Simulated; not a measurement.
# LuF3: a trial structure relaxed

The task: take a trial cell of LuF3 to zero force and stress.

Computed with an electronic-structure code (DFT PBE, scalar-relativistic, plane waves, PAW, unless a step's input says otherwise).

## (1) The system as given

Symmetry: Pmm2, No. 25, orthorhombic system. Conventional cell: a = 2.806 Å, b = 4.145 Å, c = 4.450 Å, α = 90.00°, β = 90.00°, γ = 90.00°. Lu (site symmetry mm2) has 10 F at 2.58 to 2.65 Å and 2 Lu at 2.81 Å in its first shell of neighbours. F (site symmetry mm2) has 8 F at 2.55 to 2.81 Å and 4 Lu at 2.62 Å in its first shell of neighbours. F (site symmetry mm2) is surrounded by 10 F at 2.56 to 2.81 Å and 2 Lu at 2.58 Å. F (site symmetry mm2) is surrounded by 8 F at 2.55 to 2.81 Å and 4 Lu at 2.61 to 2.65 Å.

As a file:

```
CELL_PARAMETERS angstrom
2.80640 0.00000 0.00000
0.00000 4.14476 0.00000
0.00000 0.00000 4.44954
ATOMIC_POSITIONS crystal
Lu 0.00000 0.00000 0.00272
F 0.50000 0.50000 0.83089
F 0.00000 0.50000 0.34909
F 0.50000 0.00000 0.49730
```

Recipe of the guess: species swapped into a database cell of Ag3Sb (Pmm2, No. 25), with F on the Ag sites and Lu on the Sb sites. The dimensions are guesses.

## (2) The guess as it stands, on a coarse mesh

Input file input.yaml:

```yaml
crystal:
  lattice:
    - [2.80640334, 0.0, 0.0]
    - [0.0, 4.14475959, 0.0]
    - [0.0, 0.0, 4.44953676]
  atoms:
    - { symbol: Lu, position: [0.0, 0.0, 0.002722] }
    - { symbol: F, position: [0.5, 0.5, 0.83088702] }
    - { symbol: F, position: [0.0, 0.5, 0.34909499] }
    - { symbol: F, position: [0.5, 0.0, 0.49729601] }
basis:
  ecutwfc: 420
kpoints:
  mp_grid: { grid: [6, 4, 4] }
hamiltonian:
  xc: pbe
scf:
  occupations: { method: gaussian, width: 0.1 }
  lower_state_search: "off"
output:
  forces: true
  stress: true
  eigenvalues: true
```

The run is started by

```console
$ dft run input.yaml --threads 1 --pin off --max-ram 2560MiB --backend cpu --events-out ev --progress --plain --runs-dir out
```

The log of the run, cut to the lines that bear on the results:

```text
[...]
SCF converged after 9 iterations
Free energy (F): -17159.446169 eV
[...]
E sigma→0 (E₀):  -17159.440598 eV
Entropy (-TS):   -0.011144 eV (-2.786 meV/atom)
Fermi energy:    8.046653 eV
[...]
--- Forces (eV/Å), atoms counted from 1 ---
  atom   1  Lu     0.00000000     0.00000000     0.81961795
  atom   2  F      0.00000000     0.00000000     1.89691667
  atom   3  F      0.00000000     0.00000000    -2.54444743
  atom   4  F      0.00000000     0.00000000    -0.17222439
[...]
--- Stress (GPa, compression-positive) ---
       26.767388       0.000000       0.000000
        0.000000     -31.762391       0.000000
        0.000000       0.000000     -35.142748
  P = ⅓ Tr σ = -13.3792 GPa (-133.792 kbar)
--- Band table (eV; the first three rows and the last of 36) ---
  k-point 0: bands = ["-48.3300", "-18.7514", "-18.6930", "-18.5037", "-13.6798", "-12.9741", "-11.4996", "2.8531", "2.8619", "3.0224", "3.0727", "3.0958", "3.1712", "3.1733", "4.0531", "4.1471", "5.0746", "5.4428", "5.9472", "6.4634", "7.1086", "7.5820", "7.8453", "8.0944", "12.4868", [...]
[...]
```

Run time: 10 s. Hardware: 1 thread of Arm Neoverse N1, shared host; peak memory 0.34 GiB.

The probe gives pressure -13.4 GPa, largest force 2.54 eV/Å, gap on this mesh none (metal). A guess like this is first relaxed loosely on the coarse mesh.

(Continued in part 2 of 4.)
